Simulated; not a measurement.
# In3Cl: a trial structure relaxed

Aim: relax In3Cl from this start, structure listed in a database for this formula (P6_3/mmc, No. 194), and see where it ends.

Computed with an electronic-structure code (DFT PBE, scalar-relativistic, plane waves, PAW, unless a step's input says otherwise).

1 further run of the same task is left out (it didn't finish).

### Step 1. Starting point

It takes space group P6_3/mmc (No. 194, hexagonal). Conventional cell: a = 6.581 Å, b = 6.581 Å, c = 6.119 Å, α = 90.00°, β = 90.00°, γ = 120.00°. In (site symmetry mm2) has 8 In at 3.26 to 3.59 Å and 4 Cl at 3.29 to 3.61 Å as nearest neighbours. Around Cl (site symmetry -6m2) lie 12 In at 3.29 to 3.61 Å.

Structure file:

```cif
data_structure
_symmetry_space_group_name_H-M 'P 1'
_symmetry_Int_Tables_number 1
_cell_length_a 6.5810
_cell_length_b 6.5810
_cell_length_c 6.1189
_cell_angle_alpha 90.000
_cell_angle_beta 90.000
_cell_angle_gamma 120.000
_cell_volume 229.50
loop_
_atom_site_label
_atom_site_type_symbol
_atom_site_fract_x
_atom_site_fract_y
_atom_site_fract_z
_atom_site_occupancy
In1 In 0.33019 0.16510 0.75000 1
In2 In 0.83490 0.16510 0.75000 1
In3 In 0.83490 0.66981 0.75000 1
In4 In 0.66981 0.83490 0.25000 1
In5 In 0.16510 0.83490 0.25000 1
In6 In 0.16510 0.33019 0.25000 1
Cl1 Cl 0.66667 0.33333 0.25000 1
Cl2 Cl 0.33333 0.66667 0.75000 1
```

### Step 2. Probe: one point at the start

input.yaml reads:

```yaml
crystal:
  lattice:
    - [6.580997805, 0.0, 0.0]
    - [-3.2904989025, 5.6993112814, 0.0]
    - [0.0, 0.0, 6.118938]
  atoms:
    - { symbol: In, position: [0.330193, 0.1650965, 0.75] }
    - { symbol: In, position: [0.8349035, 0.1650965, 0.75] }
    - { symbol: In, position: [0.8349035, 0.669807, 0.75] }
    - { symbol: In, position: [0.669807, 0.8349035, 0.25] }
    - { symbol: In, position: [0.1650965, 0.8349035, 0.25] }
    - { symbol: In, position: [0.1650965, 0.330193, 0.25] }
    - { symbol: Cl, position: [0.66666667, 0.33333333, 0.25] }
    - { symbol: Cl, position: [0.33333333, 0.66666667, 0.75] }
basis:
  ecutwfc: 420
kpoints:
  mp_grid: { grid: [3, 3, 4] }
hamiltonian:
  xc: pbe
scf:
  occupations: { method: gaussian, width: 0.1 }
  lower_state_search: "off"
output:
  forces: true
  stress: true
  eigenvalues: true
```

Command:

```sh
> dft run input.yaml --threads 1 --pin off --max-ram 2560MiB --backend cpu --events-out ev --progress --plain --runs-dir out
```

Output (excerpt; [...] marks lines left out):

```text
[...]
SCF converged after 7 iterations
Free energy (F): -35747.866207 eV
[...]
E sigma→0 (E₀):  -35747.851988 eV
Entropy (-TS):   -0.028438 eV (-3.555 meV/atom)
Fermi energy:    7.860717 eV
[...]
--- Forces (eV/Å), atoms counted from 1 ---
  atom   1  In     0.01978304     0.01142174     0.00000000
  atom   2  In    -0.01978304     0.01142174     0.00000000
  atom   3  In    -0.00000000    -0.02284348     0.00000000
  atom   4  In    -0.01978304    -0.01142174     0.00000000
  atom   5  In     0.01978304    -0.01142174     0.00000000
  atom   6  In    -0.00000000     0.02284348     0.00000000
  atom   7  Cl     0.00000000     0.00000000     0.00000000
  atom   8  Cl     0.00000000     0.00000000     0.00000000
[...]
--- Stress (GPa, compression-positive) ---
       -0.337315       0.000000       0.000000
       -0.000000      -0.337315       0.000000
        0.000000       0.000000       0.955659
  P = ⅓ Tr σ = 0.0937 GPa (0.937 kbar)
--- Band table (eV; the first three rows and the last of 9) ---
[...]
```

Wall time 3.6 s (1 thread of Intel Xeon 6975P-C (Granite Rapids), shared host); peak memory 0.5 GiB.

The probe gives pressure 0.1 GPa, largest force 0.02 eV/Å, gap on this mesh none (metal). By this gap the next run takes a mesh of 6×6×6.

(Part 1 of 2 ends here.)
